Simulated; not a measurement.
# Diffusion barrier of O in SrTiO3

Aim: the barrier when O trades places with a neighbouring O vacancy in SrTiO3, in a supercell of 20 host sites with charge +2. The ends are relaxed and joined by a climbing-image nudged elastic band.

Method: DFT PBEsol, scalar-relativistic, plane waves, PAW.

**The experiment to reproduce.**

“Glass-like thermal conductivity in SrTiO3 thermoelectrics induced by A-site vacancies”, 2014, arxiv:1411.0410 reports, for a ceramic of SrTiO3 at 300 K: lattice constant a 3.9052 ± 0.0001 Å.

How close the calculation comes is told below.

## 1. The starting structure

The structure is cubic, space group Pm-3m (No. 221). Conventional cell: a = 3.913 Å, b = 3.913 Å, c = 3.913 Å, α = 90.00°, β = 90.00°, γ = 90.00°. Around Sr (site symmetry m-3m) lie 12 O at 2.77 Å. Ti (site symmetry m-3m) has 6 O at 1.96 Å as nearest neighbours. O (site symmetry 4/mmm) has 2 Ti at 1.96 Å and 4 Sr at 2.77 Å as nearest neighbours.

As a file:

```cif
data_structure
_symmetry_space_group_name_H-M 'Pm-3m'
_symmetry_Int_Tables_number 221
_cell_length_a 3.9127
_cell_length_b 3.9127
_cell_length_c 3.9127
_cell_angle_alpha 90.000
_cell_angle_beta 90.000
_cell_angle_gamma 90.000
_cell_volume 59.90
loop_
_atom_site_label
_atom_site_type_symbol
_atom_site_symmetry_multiplicity
_atom_site_Wyckoff_symbol
_atom_site_fract_x
_atom_site_fract_y
_atom_site_fract_z
_atom_site_occupancy
Sr1 Sr 1 a 0.00000 0.00000 0.00000 1
Ti1 Ti 1 b 0.50000 0.50000 0.50000 1
O1 O 3 c 0.50000 0.00000 0.50000 1
```

Source of the structure: the Materials Project (structure only).

## 2. Probe: one point at the start

The input, input.yaml:

```yaml
crystal:
  lattice:
    - [3.91270131, 0.0, 0.0]
    - [0.0, 3.91270131, 0.0]
    - [0.0, 0.0, 3.91270131]
  atoms:
    - { symbol: Sr, position: [0.0, 0.0, 0.0] }
    - { symbol: Ti, position: [0.5, 0.5, 0.5] }
    - { symbol: O, position: [0.5, 0.0, 0.5] }
    - { symbol: O, position: [0.5, 0.5, 0.0] }
    - { symbol: O, position: [0.0, 0.5, 0.5] }
basis:
  ecutwfc: 420
kpoints:
  mp_grid: { grid: [6, 6, 6] }
hamiltonian:
  xc: pbesol
scf:
  occupations: { method: gaussian, width: 0.1 }
output:
  forces: true
  stress: true
  eigenvalues: true
```

On the command line:

```sh
$ dft run input.yaml --threads 4 --pin off --max-ram 10240MiB --backend cpu --events-out ev --progress --plain --runs-dir out
```

Standard output, shortened:

```text
[...]
SCF converged after 6 iterations
Free energy (F): -7657.232769 eV
[...]
E sigma→0 (E₀):  -7657.232769 eV
Fermi energy:    10.681584 eV
[...]
--- Forces (eV/Å), atoms counted from 1 ---
  atom   1  Sr    -0.00000000    -0.00000000     0.00000000
  atom   2  Ti     0.00000000     0.00000000     0.00000000
  atom   3  O      0.00000000    -0.00000000     0.00000000
  atom   4  O      0.00000000     0.00000000     0.00000000
  atom   5  O      0.00000000     0.00000000     0.00000000
[...]
--- Stress (GPa, compression-positive) ---
       -2.977906      -0.000000       0.000000
        0.000000      -2.977906       0.000000
        0.000000      -0.000000      -2.977906
  P = ⅓ Tr σ = -2.9779 GPa (-29.779 kbar)
--- Band table (eV; the first three rows and the last of 20) ---
  k-point 0: bands = ["-46.3859", "-22.8281", "-22.7600", "-22.7600", "-22.7600", "-7.5593", "-6.5586", "-6.5586", "-4.8495", "-4.8495", "-4.8495", "6.9299", "6.9299", "6.9299", "8.5906", "8.5906", "8.5906", "9.4188", "9.4188", "9.4188", "11.5919", "11.5919", "11.5919", "14.1065", "14.1065"]
[...]
```

Run time: 0.65 s. Hardware: 4 threads of AMD EPYC 7B13 (Zen 3), shared host; peak memory 0.4 GiB.

Read-out: pressure -3.0 GPa, largest force 0.00 eV/Å, gap on this mesh 1.82 eV. By this gap the next run takes a mesh of 8×8×8 and a smearing of 0.02 eV.

## 3. Full relaxation

Changes to input.yaml since step 2:

```diff
@@ -14,3 +14,3 @@
 kpoints:
-  mp_grid: { grid: [6, 6, 6] }
+  mp_grid: { grid: [8, 8, 8] }
 hamiltonian:
@@ -18,3 +18,3 @@
 scf:
-  occupations: { method: gaussian, width: 0.1 }
+  occupations: { method: gaussian, width: 0.02 }
 output:
@@ -23 +23,10 @@
   eigenvalues: true
+  write_density: true
+  write_potential: true
+  elf: true
+  volumetric_format: npy
+relax:
+  adjacent_minimum: "off"
+  f_tol: 0.005
+  max_steps: 80
+  cell: { stress_tol: 0.05 }
```

On the command line:

```sh
$ dft run input.yaml --threads 4 --pin off --max-ram 10240MiB --backend cpu --events-out ev --progress --plain --runs-dir out
```

Standard output:

```text
Warning: RAYON_NUM_THREADS=4 ignored (pool sized by the plan → 4); use --threads N
Engine: dft, x86_64-unknown-linux-gnu
Pseudopotentials: kind: paw
Pseudopotential: Sr, paw, valence charge 10, recommended cutoff 420 eV (normal), Sr.paw
Pseudopotential: Ti, paw, valence charge 12, recommended cutoff 420 eV (normal), Ti.paw
Pseudopotential: O, paw, valence charge 6, recommended cutoff 420 eV (normal), O.paw
Functional definition: PBEsol
  exchange = pbesol_x
  correlation = pbesol_c
Crystal: 5 atoms, lattice volume = 59.900 Å³
Basis set: ecut = 420 eV, 1189 PW (Γ), exchange–correlation on 54×54×54 points (8 copies of the dense FFT grid, shifted against one another)
Bands: 25, of which v1, the nominal top of the filled ones, is band 20 counted from 1 (19 counted from 0)
Symmetry: 48 space group operations
Space group: Pm-3m (ITA 221), of the structure as read, at distance tolerance 3.9e-5 Å
k-points: 35 of 512
Non-local potential: Sr, projectors of the file, l = 0: 3, l = 1: 2, l = 2: 2
Non-local potential: Ti, projectors of the file, l = 0: 3, l = 1: 2, l = 2: 3, l = 3: 1
Non-local potential: O, projectors of the file, l = 0: 2, l = 1: 2, l = 2: 1
PAW form: soft (Blöchl's): semilocal exchange-correlation on the pseudo side does not see the compensation charge
PAW frozen core: Sr, regenerated for the run's functional, and the local potential with it (the file was generated under x = pbe(κ = 0.804, μ = 0.2195149727645171), c = pbe(β = 0.06672455060314922))
PAW frozen core: Ti, regenerated for the run's functional, and the local potential with it (the file was generated under x = pbe(κ = 0.804, μ = 0.2195149727645171), c = pbe(β = 0.06672455060314922))
PAW frozen core: O, regenerated for the run's functional, and the local potential with it (the file was generated under x = pbe(κ = 0.804, μ = 0.2195149727645171), c = pbe(β = 0.06672455060314922))
PAW one-centre angular grid: Sr, 110 points (default); XC on 64 Gauss nodes
PAW one-centre angular grid: Ti, 590 points (default); XC on 64 Gauss nodes
PAW one-centre angular grid: O, 110 points (default); XC on 64 Gauss nodes
Initial density: superposition of atomic densities (neutral atoms: chi_scale 0, normalization atom), corrected by the library's trained network
Initial wavefunctions: pseudopotential atomic-orbital guess
Functional: x = pbesol(κ = 0.804, μ = 0.12345679012345678), c = pbesol(β = 0.046)
SCF iter   1: F=—  HF=-7657.264882 eV  |F-HF|=—  |Δ(HF+E_count)|=         —  Δρ=1.70e-2  dr2=1.47e-1  ethr=1.77e-3  ⟨swp⟩=7.5  Hψ=4673  notcnv=0
preconditioner: auto → Resta (q_TF=auto, 2.551 Å⁻¹)  ε∞=5.7  [insulator: Δε(μ)=1.621 eV  Ē_g=12.135 eV  σ=0.020 eV  W_gap=1.00  n_scr=18 (ndim 8)  ℏωp=26.3 eV  f_vac=0.000  D(μ)=0.00/eV (n_scr^D=0)  ε∞_Penn≈5.7]
SCF iter   2: F=—  HF=-7657.235862 eV  |F-HF|=—  |Δ(HF+E_count)|=   2.90e-2  Δρ=4.29e-3  dr2=1.26e-2  ethr=3.67e-4  ⟨swp⟩=2.0  Hψ=1544  notcnv=0  defer=34
SCF iter   3: F=—  HF=-7657.233928 eV  |F-HF|=—  |Δ(HF+E_count)|=   1.93e-3  Δρ=1.39e-3  dr2=1.28e-3  ethr=3.16e-5  ⟨swp⟩=2.0  Hψ=1283  notcnv=0  defer=35
SCF iter   4: F=—  HF=-7657.233765 eV  |F-HF|=—  |Δ(HF+E_count)|=   1.63e-4  Δρ=1.34e-4  dr2=5.07e-6  ethr=3.20e-6  ⟨swp⟩=2.0  Hψ=1267  notcnv=0  defer=35
SCF iter   5: F=—  HF=-7657.233534 eV  |F-HF|=—  |Δ(HF+E_count)|=   2.31e-4  Δρ=3.01e-5  dr2=4.12e-7  ethr=1.27e-8  ⟨swp⟩=2.0  Hψ=1539  notcnv=0  defer=35
SCF iter   6: F=-7657.233535 eV  HF=-7657.233535 eV  |F-HF|=1.84e-8  |Δ(HF+E_count)|=   3.34e-7  Δρ=5.44e-6  dr2=1.86e-8  ethr=2.50e-10  ⟨swp⟩=14.5  Hψ=6950  notcnv=0
SCF 1 converged in 6 iterations: F = -7657.233535 eV  dr2 = 1.86e-8
relax step   1: F+E_penalty+E_count = -7657.23353459 eV  Δ(F+E_penalty+E_count) = +0.000e0 eV  max|allowed force component| = 1.265e-29 eV/Å  Δτ_max = 0.0000 Å  P = -2.978 GPa  Ω = 59.900 Å³  (6 SCF iters, dr2 threshold 1.00e-7 eV, accepted)
[... 14 lines left out ...]
relax step   2: F+E_penalty+E_count = -7657.24601480 eV  Δ(F+E_penalty+E_count) = -1.248e-2 eV  max|allowed force component| = 5.082e-30 eV/Å  Δτ_max = 0.0000 Å  P = -0.197 GPa  Ω = 59.008 Å³  energy of the carried Pulay correction = +3.539e-3 eV  (6 SCF iters, dr2 threshold 5.00e-7 eV, accepted)
[... 13 lines left out ...]
relax step   3: F+E_penalty+E_count = -7657.24630112 eV  Δ(F+E_penalty+E_count) = -2.863e-4 eV  max|allowed force component| = 1.815e-29 eV/Å  Δτ_max = 0.0000 Å  P = +0.005 GPa  Ω = 58.946 Å³  energy of the carried Pulay correction = +3.788e-3 eV  (6 SCF iters, accepted)
[... 11 lines left out ...]
relax step   4: F+E_penalty+E_count = -7657.24300811 eV  Δ(F+E_penalty+E_count) = +3.293e-3 eV  max|allowed force component| = 8.664e-30 eV/Å  Δτ_max = 0.0000 Å  P = -0.099 GPa  Ω = 58.946 Å³  stress off target by 9.94e-2 GPa  SCF on the basis re-selected at this cell (its energy is not comparable with the rows above)  (6 SCF iters)
[... 14 lines left out ...]
relax step   5: F+E_penalty+E_count = -7657.24313930 eV  Δ(F+E_penalty+E_count) = -1.312e-4 eV  max|allowed force component| = 5.995e-29 eV/Å  Δτ_max = 0.0000 Å  P = -0.001 GPa  Ω = 58.915 Å³  energy of the carried Pulay correction = +1.216e-4 eV  (6 SCF iters, accepted)
[... 16 lines left out ...]
relax step   6: F+E_penalty+E_count = -7657.24298737 eV  Δ(F+E_penalty+E_count) = +1.519e-4 eV  max|allowed force component| = 2.577e-29 eV/Å  Δτ_max = 0.0000 Å  P = -0.003 GPa  Ω = 58.915 Å³  stress off target by 3.05e-3 GPa  SCF on the basis re-selected at this cell (its energy is not comparable with the rows above)  (9 SCF iters)
basis re-selected at this cell: Δ(F+E_penalty+E_count) = +1.519e-4 eV, ΔP = -0.002 GPa vs the last step (what re-selecting the basis moved, of the pressure what is left beyond the Pulay correction that the steps carried, after the strain that the cell walked since its last selection, with what the two solves' SCF thresholds leave and, on support functions, any second-order correction that the steps lacked; it is no measure of the basis error at this ecutwfc). This SCF's stress stands 3.05e-3 GPa from its target on what of the cell is left free (relax.cell.stress_tol is 5.00e-2 GPa) and its largest allowed force component is 2.58e-29 eV/Å (relax.f_tol is 5.00e-3 eV/Å): within both
SCF converged after 9 iterations
Free energy (F): -7657.242987 eV
Harris-Foulkes:  -7657.242987 eV  (|F-HF|=0.00e0)
Internal energy: -7657.242987 eV  (E = F + TS)
E sigma→0 (E₀):  -7657.242987 eV
Fermi energy:    10.929948 eV
--- Per-component energies (eV) ---
  E_band       = -202.084041
  E_kinetic    = 1046.211753
  E_local      = -2367.041463  (includes V_loc(G=0)·N_el)
  E_nonlocal   = 351.497144
  E_hartree    = 825.560599
  E_xc         = -491.039861
  E_vxc        = -569.042883  (∫ρ·V_xc dr)
  E_paw        = -4121.206449  (= ΣΔE_a)
  E_vpaw       = -314.837374  (= ΣTr[D̂ρ^β])
  E_aug_tail   = 0.007591  (compensation charges beyond the density's cutoff)
  E_ewald      = -2901.611897
  E_core_change = 0.379595  (= ΣΔE_core)
  E_smearing   = -0.000000  (= −TS)
  E_closure    = 0.000000  (closes the sum)
  Σ components = -7657.242987   (vs F -7657.242987, Δ=0.00e0)
--- Forces (eV/Å), atoms counted from 1 ---
  atom   1  Sr     0.00000000    -0.00000000     0.00000000
  atom   2  Ti     0.00000000    -0.00000000     0.00000000
  atom   3  O      0.00000000     0.00000000    -0.00000000
  atom   4  O     -0.00000000    -0.00000000    -0.00000000
  atom   5  O      0.00000000     0.00000000     0.00000000
  max |Σ_I F_I| component: 8.41e-30 eV/Å
--- Stress (GPa, compression-positive) ---
       -0.003052      -0.000000      -0.000000
       -0.000000      -0.003052       0.000000
       -0.000000       0.000000      -0.003052
  P = ⅓ Tr σ = -0.0031 GPa (-0.031 kbar)
--- Band table (eV; the first three rows and the last of 35) ---
  k-point 0: bands = ["-46.0803", "-22.5439", "-22.4675", "-22.4675", "-22.4675", "-7.3856", "-6.3718", "-6.3718", "-4.5717", "-4.5717", "-4.5717", "7.1522", "7.1522", "7.1522", "8.7956", "8.7956", "8.7956", "9.6625", "9.6625", "9.6625", "11.8559", "11.8559", "11.8559", "14.4591", "14.4591"]
  k-point 1: bands = ["-46.0801", "-22.5659", "-22.4670", "-22.4670", "-22.4529", "-7.3910", "-6.3744", "-6.3656", "-4.5642", "-4.5642", "-4.4630", "6.9437", "7.1391", "7.1391", "8.5853", "8.5853", "8.6523", "9.1761", "9.5607", "9.5607", "11.8809", "12.2227", "12.2227", "14.4648", "14.9267"]
  k-point 2: bands = ["-46.0796", "-22.6064", "-22.4658", "-22.4658", "-22.4298", "-7.4563", "-6.3506", "-6.2859", "-4.5460", "-4.5460", "-4.2344", "6.4210", "7.1128", "7.1128", "8.1397", "8.1397", "8.3050", "8.3376", "9.4138", "9.4138", "11.9427", "12.9614", "12.9614", "14.4726", "15.7695"]
  k-point 34: bands = ["-46.0761", "-22.5368", "-22.5368", "-22.5368", "-22.4769", "-5.9798", "-5.9798", "-5.9798", "-4.8624", "-4.8624", "-4.8624", "5.3018", "5.7809", "5.7809", "6.2071", "6.2071", "6.2071", "10.0040", "10.0040", "10.0040", "14.5689", "14.5689", "14.5689", "16.9416", "16.9416"]
--- Relaxed structure (4 steps of the walk, 4 accepted, 2 SCFs on fresh bases) ---
  F+E_penalty+E_count = -7657.24298737 eV   max|allowed force component| = 2.577e-29 eV/Å   (the final SCF, on the basis selected at the relaxed cell)
  cell:  # Å, volume = 58.9150 Å³
    - [3.8911252268674756, -2.8888949165808538e-34, -6.419766481290786e-35]
    - [-2.5679065925163143e-34, 3.8911252268674756, 3.851859888774472e-34]
    - [6.419766481290786e-35, 3.851859888774472e-34, 3.8911252268674756]
  atoms:
    - { symbol: Sr, position: [-7.274420993152476e-37, -6.72964056586175e-38, -4.806886118823592e-38] }
    - { symbol: Ti, position: [0.49999999999999994, 0.49999999999999994, 0.49999999999999994] }
    - { symbol: O, position: [0.49999999999999994, -6.729640566242925e-38, 0.49999999999999994] }
    - { symbol: O, position: [0.49999999999999994, 0.49999999999999994, 1.6022953730246674e-38] }
    - { symbol: O, position: [5.383712452683404e-37, 0.49999999999999994, 0.49999999999999994] }
```

Wall time 5 s (4 threads of AMD EPYC 7B13 (Zen 3), shared host); peak memory 0.47 GiB.

Relaxation path:

```csv
step,energy from step 1 (eV/cell),largest force component (eV/Å),pressure (GPa),volume (Å³)
1,0.0000,0.0000,-2.98,59.90
2,-0.0125,0.0000,-0.20,59.01
3,-0.0128,0.0000,0.00,58.95
4,-0.0095,0.0000,-0.10,58.95
5,-0.0096,0.0000,0.00,58.91
6,-0.0095,0.0000,0.00,58.91
```

Step 1 is the start. Steps 4, 6 each repeat the geometry before them on a plane-wave basis chosen anew, so the energy can jump there without any move.

|  | before | after | change |
| --- | --- | --- | --- |
| a (Å) | 3.913 | 3.891 | -0.6 % |
| b (Å) | 3.913 | 3.891 | -0.6 % |
| c (Å) | 3.913 | 3.891 | -0.6 % |
| volume (Å³/atom) | 11.98 | 11.78 | -1.6 % |
| shortest distance (Å) | 1.956 | 1.946 | -0.6 % |
| space group (0.01 Å) | Pm-3m | Pm-3m | same |

Forces and stress were held to the start's 48 operations: a distortion of lower symmetry was not tested.

Density in a lattice plane of the grid's cell (edges 3.89 and 3.89 Å, at 0.500 of the third edge), which holds Ti and O.

Values in e/Å³, 12 rows by 12 columns:
```
 0.05  0.06  0.10  0.28  1.13  3.53  5.41  3.53  1.13  0.28  0.10  0.06
 0.11  0.10  0.11  0.20  0.53  1.25  1.84  1.25  0.53  0.20  0.11  0.10
 0.34  0.28  0.20  0.17  0.29  0.54  0.73  0.54  0.29  0.17  0.20  0.28
 1.63  1.13  0.53  0.29  0.57  1.87  3.02  1.87  0.57  0.29  0.53  1.13
 5.33  3.53  1.25  0.54  1.87  5.85  8.17  5.85  1.87  0.54  1.25  3.53
 7.63  5.41  1.84  0.73  3.02  8.17 10.01  8.17  3.02  0.73  1.84  5.41
 5.33  3.53  1.25  0.54  1.87  5.85  8.17  5.85  1.87  0.54  1.25  3.53
 1.63  1.13  0.53  0.29  0.57  1.87  3.02  1.87  0.57  0.29  0.53  1.13
 0.34  0.28  0.20  0.17  0.29  0.54  0.73  0.54  0.29  0.17  0.20  0.28
 0.11  0.10  0.11  0.20  0.53  1.25  1.84  1.25  0.53  0.20  0.11  0.10
 0.05  0.06  0.10  0.28  1.13  3.53  5.41  3.53  1.13  0.28  0.10  0.06
 0.04  0.05  0.11  0.34  1.63  5.33  7.63  5.33  1.63  0.34  0.11  0.05
```
Columns run along the first of these edges and rows up along the second, over one cell in 12 and 12 even steps from the bottom left corner. Atoms in the plane (fractional): Ti at (0.50, 0.50), O at (0.50, 0.00), O at (0.00, 0.50).

ELF in the same plane.

Ten even steps from ' ' (0.00) to '@' (0.83):
```
        ..==##%%@@@@%%**++**%%@@@@%%##==..      
        ..::++%%@@@@@@@@%%@@@@@@@@%%++::..      
....      ..--**%%@@@@@@@@@@@@@@%%**--..      ..
==--::........--==****######****==--........::--
####**==::..........::::::::::..........::==**##
@@@@%%##++--..  ....::--==--::....  ..--++##%%@@
@@@@@@@@##==....::==**##%%##**==::....==##@@@@@@
%%@@@@@@%%++::::++####******####++::::++%%@@@@@@
==**%%@@@@**::--**##++::  ::++##**--::**@@@@%%**
::==##@@@@**::==**##==      ==##**==::**@@@@##==
==**%%@@@@**::--**##++::  ::++##**--::**@@@@%%**
%%@@@@@@%%++::::++####******####++::::++%%@@@@@@
@@@@@@@@##==....::==**##%%##**==::....==##@@@@@@
@@@@%%##++--..  ....::--==--::....  ..--++##%%@@
####**==::..........::::::::::..........::==**##
==--::........--==****######****==--........::--
....      ..--**%%@@@@@@@@@@@@@@%%**--..      ..
        ..::++%%@@@@@@@@%%@@@@@@@@%%++::..      
        ..==##%%@@@@%%**++**%%@@@@%%##==..      
        ::==##@@@@@@##==::==##@@@@@@##==::      
```
Columns run along the first of these edges and rows up along the second, over one cell in 24 and 20 even steps from the bottom left corner. Atoms in the plane (fractional): Ti at (0.50, 0.50), O at (0.50, 0.00), O at (0.00, 0.50).

Both are smooth fields of the valence electrons: close to the nuclei they are not physical.

Outside the cores ELF peaks at 0.83 in the shell around O, 0.6 Å from O.

(Continued in part 2 of 3.)
